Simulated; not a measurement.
# FeO: magnetic order and moments, part 3 of 4

The task, for FeO: make a base run at the listed cell, then find which magnetic order is lowest.

DFT PBE+U, scalar-relativistic, plane waves, PAW.

**5. Start: ferromagnetic**

Input file input.yaml:

```yaml
crystal:
  lattice:
    - [3.0488587354, 0.0, 0.0]
    - [1.5215942087, 2.6823606015, 0.0]
    - [0.1382020491, 0.2344548864, 5.2676308955]
  atoms:
    - { symbol: Fe, position: [0.5, 0.5, 0.0], spin: 4.0 }
    - { symbol: Fe, position: [0.5, 0.5, 0.5], spin: 4.0 }
    - { symbol: O, position: [0.163763, 0.170933, 0.255701] }
    - { symbol: O, position: [0.836237, 0.829067, 0.744299] }
basis:
  ecutwfc: 420
kpoints:
  mp_grid: { grid: [10, 10, 6] }
hamiltonian:
  xc: pbe
  hubbard: { sites: [{ species: Fe, l: d, u_eff: 5.3 }] }
scf:
  occupations: { method: gaussian, width: 0.02 }
output:
  forces: true
  stress: true
  eigenvalues: true
  populations: true
magnetization:
  spin_polarized: true
```

The run is started by

```bash
dft run input.yaml --threads 1 --pin off --max-ram 2560MiB --backend cpu --events-out ev --progress --plain --runs-dir out
```

The log of the run:

```text
Warning: RAYON_NUM_THREADS=1 ignored (pool sized by the plan → 1); use --threads N
Fe: projections on atomic orbitals take those of the free atom [Ne] 3s2 3p6 3d6 4s2, of charge +0.00 (hamiltonian.pseudopotentials.projection_atoms); the dataset's partial waves leave at most 1.1e-6 of an orbital's norm unspanned inside its sphere
O: projections on atomic orbitals take those of the free atom [He] 2s2 2p4, of charge +0.00 (hamiltonian.pseudopotentials.projection_atoms); the dataset's partial waves leave at most 1.9e-8 of an orbital's norm unspanned inside its sphere
Engine: dft, aarch64-unknown-linux-gnu
Pseudopotentials: kind: paw
Pseudopotential: Fe, paw, valence charge 16, recommended cutoff 420 eV (normal), Fe.paw
Pseudopotential: O, paw, valence charge 6, recommended cutoff 420 eV (normal), O.paw
Functional definition: PBE
  parameter kappa = 0.804
  parameter beta = 0.06672455060314922
  exchange = pbe_x(kappa = kappa, mu = beta*pi^2/3)
  correlation = pbe_c(beta = beta)
Crystal: 4 atoms, lattice volume = 43.079 Å³
Basis set: ecut = 420 eV, 837 PW (Γ), exchange–correlation on 48×48×72 points (8 copies of the dense FFT grid, shifted against one another)
Bands: 32, of which v1, the nominal top of the filled ones, is band 22 counted from 1 (21 counted from 0)
Symmetry: 2 space group operations
Space group: P-1 (ITA 2), of the structure as read, at distance tolerance 3.5e-5 Å
Magnetic group: BNS 2.4 (UNI 4), of the structure as read, at distance tolerance 3.5e-5 Å
k-points: 304 of 600
Non-local potential: Fe, projectors of the file, l = 0: 3, l = 1: 2, l = 2: 3, l = 3: 1
Non-local potential: O, projectors of the file, l = 0: 2, l = 1: 2, l = 2: 1
PAW form: soft (Blöchl's): semilocal exchange-correlation on the pseudo side does not see the compensation charge
PAW one-centre angular grid: Fe, 590 points (default); XC on 64 Gauss nodes
PAW one-centre angular grid: O, 110 points (default); XC on 64 Gauss nodes
Initial density: superposition of atomic densities (chi_scale 0.1, normalization cell, long waves kept (reshape's long-wave potential 0.02 eV rms))
Starting moments: Σ|m| = 8 μB on 2 of 4 sites
Initial wavefunctions: pseudopotential atomic-orbital guess
Functional: x = pbe(κ = 0.804, μ = 0.2195149727645171), c = pbe(β = 0.06672455060314922)
SCF iter   1: F=—  HF=-10089.679956 eV  |F-HF|=—  |Δ(HF+E_count)|=         —  Δρ=1.06e-1 (↑6.37e-2 ↓1.06e-1)  dr2=9.46e0  dr2_m=4.95e-1  M=8.000 μB ∫|m|=8.000 μB  β_m=0.30  ethr=3.10e-3  ⟨swp⟩=5.0  Hψ=69810  notcnv=0
preconditioner: auto → Kerker (q_TF=auto, 2.738 Å⁻¹)  [metal: Δε(μ)=0.001 eV  Ē_g=12.690 eV  σ=0.020 eV  W_gap=0.02  n_scr=22 (ndim 8)  ℏωp=29.9 eV  f_vac=0.000  D(μ)=4.47/eV (n_scr^D=62)]
spin=Collinear: Kerker preconditioning applied to the charge; magnetization (m = ρ↑ − ρ↓) channel mixes plain (no charge-response kernel on spin).
SCF iter   2: F=—  HF=-10088.594042 eV  |F-HF|=—  |Δ(HF+E_count)|=    1.09e0  Δρ=4.42e-2 (↑3.14e-2 ↓4.42e-2)  dr2=1.37e0  dr2_m=2.15e-1  M=8.010 μB ∫|m|=8.010 μB  β_m=1.00  ethr=3.10e-3  ⟨swp⟩=3.0  Hψ=41128  notcnv=0  defer=2070
SCF iter   3: F=—  HF=-10088.925853 eV  |F-HF|=—  |Δ(HF+E_count)|=   3.32e-1  Δρ=5.00e-2 (↑2.18e-2 ↓5.00e-2)  dr2=1.22e0  dr2_m=3.07e-1  M=8.030 μB ∫|m|=8.038 μB  β_m=0.30  ethr=3.10e-3  ⟨swp⟩=2.3  Hψ=31244  notcnv=0  defer=1990
SCF iter   4: F=—  HF=-10089.205664 eV  |F-HF|=—  |Δ(HF+E_count)|=   2.80e-1  Δρ=3.24e-2 (↑1.68e-2 ↓3.24e-2)  dr2=4.48e-1  dr2_m=1.00e-1  M=8.030 μB ∫|m|=8.042 μB  β_m=0.30  ethr=2.77e-3  ⟨swp⟩=2.0  Hψ=21297  notcnv=0  defer=1990
SCF iter   5: F=—  HF=-10089.511905 eV  |F-HF|=—  |Δ(HF+E_count)|=   3.06e-1  Δρ=2.64e-2 (↑1.45e-2 ↓2.64e-2)  dr2=4.45e-1  dr2_m=7.15e-2  M=8.042 μB ∫|m|=8.054 μB  β_m=1.00  ethr=1.02e-3  ⟨swp⟩=2.9  Hψ=36606  notcnv=0  defer=1941
SCF iter   6: F=—  HF=-10089.832497 eV  |F-HF|=—  |Δ(HF+E_count)|=   3.21e-1  Δρ=2.61e-2 (↑1.11e-2 ↓2.61e-2)  dr2=1.72e-1  dr2_m=6.31e-2  M=8.030 μB ∫|m|=8.045 μB  β_m=0.30  ethr=1.01e-3  ⟨swp⟩=2.0  Hψ=23807  notcnv=0  defer=1923
SCF iter   7: F=—  HF=-10090.349815 eV  |F-HF|=—  |Δ(HF+E_count)|=   5.17e-1  Δρ=3.16e-2 (↑7.99e-3 ↓3.16e-2)  dr2=1.77e-1  dr2_m=9.20e-2  M=8.010 μB ∫|m|=8.023 μB  β_m=0.30  ethr=3.92e-4  ⟨swp⟩=2.0  Hψ=26567  notcnv=0  defer=1913
SCF iter   8: F=—  HF=-10090.798468 eV  |F-HF|=—  |Δ(HF+E_count)|=   4.49e-1  Δρ=2.43e-2 (↑2.43e-2 ↓1.24e-2)  dr2=2.20e-1  dr2_m=7.00e-2  M=8.015 μB ∫|m|=8.026 μB  β_m=1.00  ethr=3.92e-4  ⟨swp⟩=3.0  Hψ=38117  notcnv=0  defer=1907
SCF iter   9: F=—  HF=-10091.032723 eV  |F-HF|=—  |Δ(HF+E_count)|=   2.34e-1  Δρ=1.54e-2 (↑1.54e-2 ↓1.03e-2)  dr2=6.43e-2  dr2_m=4.45e-3  M=8.003 μB ∫|m|=8.013 μB  β_m=1.00  ethr=3.92e-4  ⟨swp⟩=2.3  Hψ=34539  notcnv=0  defer=1891
SCF iter  10: F=—  HF=-10091.127881 eV  |F-HF|=—  |Δ(HF+E_count)|=   9.52e-2  Δρ=3.85e-3 (↑2.62e-3 ↓3.85e-3)  dr2=1.38e-2  dr2_m=5.38e-4  M=8.000 μB ∫|m|=8.008 μB  β_m=0.30  ethr=1.46e-4  ⟨swp⟩=2.4  Hψ=39393  notcnv=0  defer=1880
[... 2 lines left out ...]
spin-set hold released at iteration 11 (site moments contracting): the magnetisation degrees of freedom join the quasi-Newton model from the next iteration; the mixer history was flushed
[... 85 lines left out ...]
SCF iter  94: F=—  HF=-10091.434487 eV  |F-HF|=—  |Δ(HF+E_count)|=   1.02e-4  Δρ=2.46e-4 (↑7.95e-5 ↓2.46e-4)  dr2=9.37e-6  dr2_m=6.03e-6  M=0.000 μB ∫|m|=7.557 μB  β_m=0.92  ethr=3.37e-8  ⟨swp⟩=3.0  Hψ=47559  notcnv=0  defer=2697
SCF iter  95: F=—  HF=-10091.434476 eV  |F-HF|=—  |Δ(HF+E_count)|=         —  Δρ=2.11e-4 (↑4.09e-5 ↓2.11e-4)  dr2=5.97e-6  dr2_m=4.40e-6  M=0.000 μB ∫|m|=7.557 μB  β_m=0.92  ethr=2.13e-8  ⟨swp⟩=2.0  Hψ=33170  notcnv=0  defer=2697
Mixer restart at iter 95: flushing history
SCF iter  96: F=—  HF=-10091.434468 eV  |F-HF|=—  |Δ(HF+E_count)|=         —  Δρ=1.15e-4 (↑3.99e-5 ↓1.15e-4)  dr2=2.81e-6  dr2_m=1.18e-6  M=0.000 μB ∫|m|=7.557 μB  β_m=0.92  ethr=1.36e-8  ⟨swp⟩=2.0  Hψ=32244  notcnv=0  defer=2697
Mixer restart at iter 96: flushing history
SCF iter  97: F=—  HF=-10091.434469 eV  |F-HF|=—  |Δ(HF+E_count)|=   4.52e-7  Δρ=1.03e-4 (↑3.03e-5 ↓1.03e-4)  dr2=2.05e-6  dr2_m=9.55e-7  M=0.000 μB ∫|m|=7.557 μB  β_m=0.96  ethr=6.39e-9  ⟨swp⟩=2.0  Hψ=32542  notcnv=0  defer=2697
SCF iter  98: F=—  HF=-10091.434469 eV  |F-HF|=—  |Δ(HF+E_count)|=   2.92e-7  Δρ=9.11e-5 (↑2.55e-5 ↓9.11e-5)  dr2=1.47e-6  dr2_m=7.56e-7  M=0.000 μB ∫|m|=7.557 μB  β_m=0.07  ethr=4.66e-9  ⟨swp⟩=6.4  Hψ=84628  notcnv=0
SCF iter  99: F=—  HF=-10091.434469 eV  |F-HF|=—  |Δ(HF+E_count)|=   1.92e-8  Δρ=8.41e-5 (↑1.96e-5 ↓8.41e-5)  dr2=1.07e-6  dr2_m=6.77e-7  M=0.000 μB ∫|m|=7.557 μB  β_m=0.13  ethr=3.33e-9  ⟨swp⟩=2.0  Hψ=56626  notcnv=0
SCF iter 100: F=—  HF=-10091.434469 eV  |F-HF|=—  |Δ(HF+E_count)|=         —  Δρ=7.58e-5 (↑1.57e-5 ↓7.58e-5)  dr2=8.75e-7  dr2_m=5.50e-7  M=0.000 μB ∫|m|=7.557 μB  β_m=0.99  ethr=2.44e-9  ⟨swp⟩=2.0  Hψ=61280  notcnv=0
Mixer restart at iter 100: flushing history
Occupation matrices written to <dir>
Error: did not converge after 100 iterations: onsite_residual = 2.97e-6 (threshold 1.00e-7), under the density mixer `msr1`, which `scf.mixing.algorithm: auto` chose by the deck's other keys (type `scf.mixing.algorithm: msr1` to keep it); raise `scf.max_iter`, which need not help a stalled SCF, or adjust the mixing (`scf.mixing`) or, under a smearing, its width (`scf.occupations.width`, in either direction: another width is another result); this SCF holds its density and magnetisation to the symmetry operations that it keeps, and cannot end on a state that breaks one of them: if the state sought breaks one, re-run with `crystal.symmetry.detect: false`, without `crystal.symmetry.time_reversal: true`, on a non-collinear deck whose state breaks time reversal, with `crystal.symmetry.time_reversal: false` beside it (there exact exchange or a DFT+U term alone can polarise the run; a magnetic state wants starting moments), where the deck allows it (that run may end on another state, and need not converge either); the iterations of this SCF solved its open shells (`scf.mixing.spin_hold`): under `scf.lower_state_search: off` none does, but the run then seeks no lower state either and can end higher; this run sums exchange and correlation on more points than the dense box has (`basis.xc_grid`), where a deck that converges on the dense box may not converge: try another level (where the key is left out runs that use forces, runs that use the stress, dielectric runs by a finite field, finite-displacement phonons, runs of phonons.displacement_patterns under a GGA or a meta-GGA, phonons by method: dfpt, dielectric runs by the response, runs on support functions, runs on PAW files under a meta-GGA or a hybrid on one, runs at kind: all_electron or under a hybrid on a GGA, runs under a text's formulas of a gradient, and runs on PAW files that evaluate rPW86 or Becke's exchange or LYP's correlation can take a finer level, which can go by the root key accuracy; a number is taken as typed), or, where it is served, `1`, the dense box, on which forces and the stress change with where the atoms sit on the grid; a lower level also moves a field's Born charges, by the response (dielectric, § Limitations, in the input reference) or by a finite field; under a meta-GGA, try another mixer (`scf.mixing.algorithm: anderson` or `broyden`); mind that the stability of the state on which such a run converges can go unchecked at the default of `scf.lower_state_search`; see `basis.xc_grid`, Limitations — the other mixer that `auto` picks from is left to try (`scf.mixing.algorithm: broyden`); it can need more iterations, either can converge an SCF that the other leaves open, and the two can end on different states; the input reference at `scf.mixing.algorithm` says more, and from which start to try it
```

It took 7 min on 1 thread of Arm Neoverse V1, shared host; peak memory 1.1 GiB.

The run did not reach its result, so its numbers are not used.

**6. Magnetic start: large parallel starting moments**

input.yaml, as its differences from that of step 5:

```diff
@@ -6,4 +6,4 @@
   atoms:
-    - { symbol: Fe, position: [0.5, 0.5, 0.0], spin: 4.0 }
-    - { symbol: Fe, position: [0.5, 0.5, 0.5], spin: 4.0 }
+    - { symbol: Fe, position: [0.5, 0.5, 0.0], spin: 5.0 }
+    - { symbol: Fe, position: [0.5, 0.5, 0.5], spin: 5.0 }
     - { symbol: O, position: [0.163763, 0.170933, 0.255701] }
```

The run is started by

```bash
dft run input.yaml --threads 1 --pin off --max-ram 2560MiB --backend cpu --events-out ev --progress --plain --runs-dir out
```

The log of the run:

```text
Warning: where an SCF of this run starts from atoms to list the orders of its open shells, Fe (sites 0, 1, from 0) starts with 4.00 μB on its 3d shell, in the place of the 5.00 μB that the deck gives it: its open shells can hold no more by Hund's first rule. To start from spheres of the given moment, type scf.initial_density.shell_occupations: []
Warning: RAYON_NUM_THREADS=1 ignored (pool sized by the plan → 1); use --threads N
Fe: projections on atomic orbitals take those of the free atom [Ne] 3s2 3p6 3d6 4s2, of charge +0.00 (hamiltonian.pseudopotentials.projection_atoms); the dataset's partial waves leave at most 1.1e-6 of an orbital's norm unspanned inside its sphere
O: projections on atomic orbitals take those of the free atom [He] 2s2 2p4, of charge +0.00 (hamiltonian.pseudopotentials.projection_atoms); the dataset's partial waves leave at most 1.9e-8 of an orbital's norm unspanned inside its sphere
Engine: dft, aarch64-unknown-linux-gnu
Pseudopotentials: kind: paw
Pseudopotential: Fe, paw, valence charge 16, recommended cutoff 420 eV (normal), Fe.paw
Pseudopotential: O, paw, valence charge 6, recommended cutoff 420 eV (normal), O.paw
Functional definition: PBE
  parameter kappa = 0.804
  parameter beta = 0.06672455060314922
  exchange = pbe_x(kappa = kappa, mu = beta*pi^2/3)
  correlation = pbe_c(beta = beta)
Crystal: 4 atoms, lattice volume = 43.079 Å³
Basis set: ecut = 420 eV, 837 PW (Γ), exchange–correlation on 48×48×72 points (8 copies of the dense FFT grid, shifted against one another)
Bands: 33, of which v1, the nominal top of the filled ones, is band 22 counted from 1 (21 counted from 0)
Symmetry: 2 space group operations
Space group: P-1 (ITA 2), of the structure as read, at distance tolerance 3.5e-5 Å
Magnetic group: BNS 2.4 (UNI 4), of the structure as read, at distance tolerance 3.5e-5 Å
k-points: 304 of 600
Non-local potential: Fe, projectors of the file, l = 0: 3, l = 1: 2, l = 2: 3, l = 3: 1
Non-local potential: O, projectors of the file, l = 0: 2, l = 1: 2, l = 2: 1
PAW form: soft (Blöchl's): semilocal exchange-correlation on the pseudo side does not see the compensation charge
PAW one-centre angular grid: Fe, 590 points (default); XC on 64 Gauss nodes
PAW one-centre angular grid: O, 110 points (default); XC on 64 Gauss nodes
Initial density: superposition of atomic densities (chi_scale 0.1, normalization cell, long waves kept (reshape's long-wave potential 0.02 eV rms))
Starting moments: Σ|m| = 10 μB on 2 of 4 sites
Initial wavefunctions: pseudopotential atomic-orbital guess
Functional: x = pbe(κ = 0.804, μ = 0.2195149727645171), c = pbe(β = 0.06672455060314922)
SCF iter   1: F=—  HF=-10088.123784 eV  |F-HF|=—  |Δ(HF+E_count)|=         —  Δρ=1.46e-1 (↑3.43e-2 ↓1.46e-1)  dr2=6.43e0  dr2_m=2.64e0  M=8.008 μB ∫|m|=8.008 μB  β_m=0.30  ethr=3.10e-3  ⟨swp⟩=5.8  Hψ=73380  notcnv=0
preconditioner: auto → Kerker (q_TF=auto, 2.738 Å⁻¹)  [metal: Δε(μ)=0.001 eV  Ē_g=13.789 eV  σ=0.020 eV  W_gap=0.04  n_scr=22 (ndim 8)  ℏωp=29.9 eV  f_vac=0.000  D(μ)=4.70/eV (n_scr^D=66)]
spin=Collinear: Kerker preconditioning applied to the charge; magnetization (m = ρ↑ − ρ↓) channel mixes plain (no charge-response kernel on spin).
SCF iter   2: F=—  HF=-10088.180949 eV  |F-HF|=—  |Δ(HF+E_count)|=   5.72e-2  Δρ=8.04e-2 (↑3.74e-2 ↓8.04e-2)  dr2=1.32e0  dr2_m=1.18e0  M=8.050 μB ∫|m|=8.050 μB  β_m=0.30  ethr=3.10e-3  ⟨swp⟩=3.1  Hψ=41581  notcnv=0  defer=1942
SCF iter   3: F=—  HF=-10088.722714 eV  |F-HF|=—  |Δ(HF+E_count)|=   5.42e-1  Δρ=6.22e-2 (↑3.48e-2 ↓6.22e-2)  dr2=1.24e0  dr2_m=7.28e-1  M=8.063 μB ∫|m|=8.064 μB  β_m=0.30  ethr=3.01e-3  ⟨swp⟩=2.1  Hψ=31127  notcnv=0  defer=1923
SCF iter   4: F=—  HF=-10089.124855 eV  |F-HF|=—  |Δ(HF+E_count)|=   4.02e-1  Δρ=4.39e-2 (↑2.98e-2 ↓4.39e-2)  dr2=4.20e-1  dr2_m=4.05e-1  M=8.054 μB ∫|m|=8.058 μB  β_m=0.30  ethr=2.81e-3  ⟨swp⟩=2.0  Hψ=22786  notcnv=0  defer=1923
SCF iter   5: F=—  HF=-10089.490893 eV  |F-HF|=—  |Δ(HF+E_count)|=   3.66e-1  Δρ=2.80e-2 (↑2.77e-2 ↓2.80e-2)  dr2=1.48e-1  dr2_m=2.58e-1  M=8.070 μB ∫|m|=8.076 μB  β_m=0.30  ethr=9.55e-4  ⟨swp⟩=2.6  Hψ=37433  notcnv=0  defer=1925
SCF iter   6: F=—  HF=-10089.836774 eV  |F-HF|=—  |Δ(HF+E_count)|=   3.46e-1  Δρ=3.21e-2 (↑1.76e-2 ↓3.21e-2)  dr2=9.70e-2  dr2_m=2.19e-1  M=8.032 μB ∫|m|=8.040 μB  β_m=0.30  ethr=3.37e-4  ⟨swp⟩=2.4  Hψ=26800  notcnv=0  defer=1925
SCF iter   7: F=—  HF=-10090.209666 eV  |F-HF|=—  |Δ(HF+E_count)|=   3.73e-1  Δρ=3.84e-2 (↑1.49e-2 ↓3.84e-2)  dr2=1.68e-1  dr2_m=2.35e-1  M=8.030 μB ∫|m|=8.038 μB  β_m=0.30  ethr=2.21e-4  ⟨swp⟩=2.1  Hψ=30078  notcnv=0  defer=1941
SCF iter   8: F=—  HF=-10090.645908 eV  |F-HF|=—  |Δ(HF+E_count)|=   4.36e-1  Δρ=3.28e-2 (↑1.26e-2 ↓3.28e-2)  dr2=1.68e-1  dr2_m=1.73e-1  M=8.003 μB ∫|m|=8.012 μB  β_m=0.30  ethr=2.21e-4  ⟨swp⟩=2.1  Hψ=29929  notcnv=0  defer=1952
Mixer restart at iter 8: flushing history
spin-set hold released at iteration 8 (site moments contracting): the magnetisation degrees of freedom join the quasi-Newton model from the next iteration; the mixer history was flushed
SCF iter   9: F=—  HF=-10090.939879 eV  |F-HF|=—  |Δ(HF+E_count)|=   2.94e-1  Δρ=2.50e-2 (↑9.65e-3 ↓2.50e-2)  dr2=8.54e-2  dr2_m=1.04e-1  M=8.000 μB ∫|m|=8.007 μB  β_m=0.65  ethr=2.21e-4  ⟨swp⟩=2.1  Hψ=31234  notcnv=0  defer=1956
[... 91 lines left out ...]
SCF iter  92: F=—  HF=-10091.364737 eV  |F-HF|=—  |Δ(HF+E_count)|=         —  Δρ=8.93e-4 (↑1.18e-4 ↓8.93e-4)  dr2=1.09e-4  dr2_m=7.48e-5  M=8.000 μB ∫|m|=8.001 μB  β_m=0.99  ethr=8.02e-8  ⟨swp⟩=2.3  Hψ=28906  notcnv=0  defer=1947
Mixer restart at iter 92: flushing history
SCF iter  93: F=—  HF=-10091.364894 eV  |F-HF|=—  |Δ(HF+E_count)|=   1.56e-4  Δρ=9.25e-4 (↑8.66e-5 ↓9.25e-4)  dr2=1.10e-4  dr2_m=7.97e-5  M=8.000 μB ∫|m|=8.001 μB  β_m=1.00  ethr=8.02e-8  ⟨swp⟩=2.0  Hψ=32499  notcnv=0  defer=1947
SCF iter  94: F=—  HF=-10091.364957 eV  |F-HF|=—  |Δ(HF+E_count)|=   6.36e-5  Δρ=9.38e-4 (↑6.89e-5 ↓9.38e-4)  dr2=1.10e-4  dr2_m=8.22e-5  M=8.000 μB ∫|m|=8.001 μB  β_m=1.00  ethr=8.02e-8  ⟨swp⟩=1.8  Hψ=25750  notcnv=0  defer=1947
SCF iter  95: F=—  HF=-10091.364932 eV  |F-HF|=—  |Δ(HF+E_count)|=   2.56e-5  Δρ=9.31e-4 (↑7.62e-5 ↓9.31e-4)  dr2=1.08e-4  dr2_m=8.12e-5  M=8.000 μB ∫|m|=8.001 μB  β_m=0.03  ethr=8.02e-8  ⟨swp⟩=1.0  Hψ=20072  notcnv=0  defer=1947
SCF iter  96: F=—  HF=-10091.364895 eV  |F-HF|=—  |Δ(HF+E_count)|=   3.71e-5  Δρ=9.36e-4 (↑1.08e-4 ↓9.36e-4)  dr2=1.12e-4  dr2_m=8.12e-5  M=8.000 μB ∫|m|=8.001 μB  β_m=0.76  ethr=8.02e-8  ⟨swp⟩=1.1  Hψ=20678  notcnv=0  defer=1947
SCF iter  97: F=—  HF=-10091.364795 eV  |F-HF|=—  |Δ(HF+E_count)|=   9.99e-5  Δρ=9.12e-4 (↑6.87e-5 ↓9.12e-4)  dr2=1.06e-4  dr2_m=7.76e-5  M=8.000 μB ∫|m|=8.001 μB  β_m=0.14  ethr=8.02e-8  ⟨swp⟩=2.0  Hψ=31662  notcnv=0  defer=1947
SCF iter  98: F=—  HF=-10091.364744 eV  |F-HF|=—  |Δ(HF+E_count)|=   5.13e-5  Δρ=9.38e-4 (↑7.92e-5 ↓9.38e-4)  dr2=1.13e-4  dr2_m=8.21e-5  M=8.000 μB ∫|m|=8.001 μB  β_m=0.08  ethr=8.02e-8  ⟨swp⟩=6.1  Hψ=85243  notcnv=0
SCF iter  99: F=—  HF=-10091.364667 eV  |F-HF|=—  |Δ(HF+E_count)|=   7.68e-5  Δρ=1.05e-3 (↑1.29e-4 ↓1.05e-3)  dr2=1.28e-4  dr2_m=1.06e-4  M=8.000 μB ∫|m|=8.001 μB  β_m=0.13  ethr=8.02e-8  ⟨swp⟩=3.1  Hψ=76084  notcnv=0
SCF iter 100: F=—  HF=-10091.364219 eV  |F-HF|=—  |Δ(HF+E_count)|=   4.48e-4  Δρ=8.36e-4 (↑7.60e-5 ↓8.36e-4)  dr2=8.77e-5  dr2_m=6.58e-5  M=8.000 μB ∫|m|=8.001 μB  β_m=0.18  ethr=8.02e-8  ⟨swp⟩=3.4  Hψ=79514  notcnv=0
Occupation matrices written to <dir>
Error: did not converge after 100 iterations: onsite_residual = 3.91e-4 (threshold 1.00e-7), under the density mixer `msr1`, which `scf.mixing.algorithm: auto` chose by the deck's other keys (type `scf.mixing.algorithm: msr1` to keep it); raise `scf.max_iter`, which need not help a stalled SCF, or adjust the mixing (`scf.mixing`) or, under a smearing, its width (`scf.occupations.width`, in either direction: another width is another result); this SCF holds its density and magnetisation to the symmetry operations that it keeps, and cannot end on a state that breaks one of them: if the state sought breaks one, re-run with `crystal.symmetry.detect: false`, without `crystal.symmetry.time_reversal: true`, on a non-collinear deck whose state breaks time reversal, with `crystal.symmetry.time_reversal: false` beside it (there exact exchange or a DFT+U term alone can polarise the run; a magnetic state wants starting moments), where the deck allows it (that run may end on another state, and need not converge either); the iterations of this SCF solved its open shells (`scf.mixing.spin_hold`): under `scf.lower_state_search: off` none does, but the run then seeks no lower state either and can end higher; this run sums exchange and correlation on more points than the dense box has (`basis.xc_grid`), where a deck that converges on the dense box may not converge: try another level (where the key is left out runs that use forces, runs that use the stress, dielectric runs by a finite field, finite-displacement phonons, runs of phonons.displacement_patterns under a GGA or a meta-GGA, phonons by method: dfpt, dielectric runs by the response, runs on support functions, runs on PAW files under a meta-GGA or a hybrid on one, runs at kind: all_electron or under a hybrid on a GGA, runs under a text's formulas of a gradient, and runs on PAW files that evaluate rPW86 or Becke's exchange or LYP's correlation can take a finer level, which can go by the root key accuracy; a number is taken as typed), or, where it is served, `1`, the dense box, on which forces and the stress change with where the atoms sit on the grid; a lower level also moves a field's Born charges, by the response (dielectric, § Limitations, in the input reference) or by a finite field; under a meta-GGA, try another mixer (`scf.mixing.algorithm: anderson` or `broyden`); mind that the stability of the state on which such a run converges can go unchecked at the default of `scf.lower_state_search`; see `basis.xc_grid`, Limitations — the other mixer that `auto` picks from is left to try (`scf.mixing.algorithm: broyden`); it can need more iterations, either can converge an SCF that the other leaves open, and the two can end on different states; the input reference at `scf.mixing.algorithm` says more, and from which start to try it
```

Wall time 8.4 min (1 thread of Arm Neoverse V1, shared host); peak memory 0.89 GiB.

The run did not end at a result.

[end of part 3 of 4]
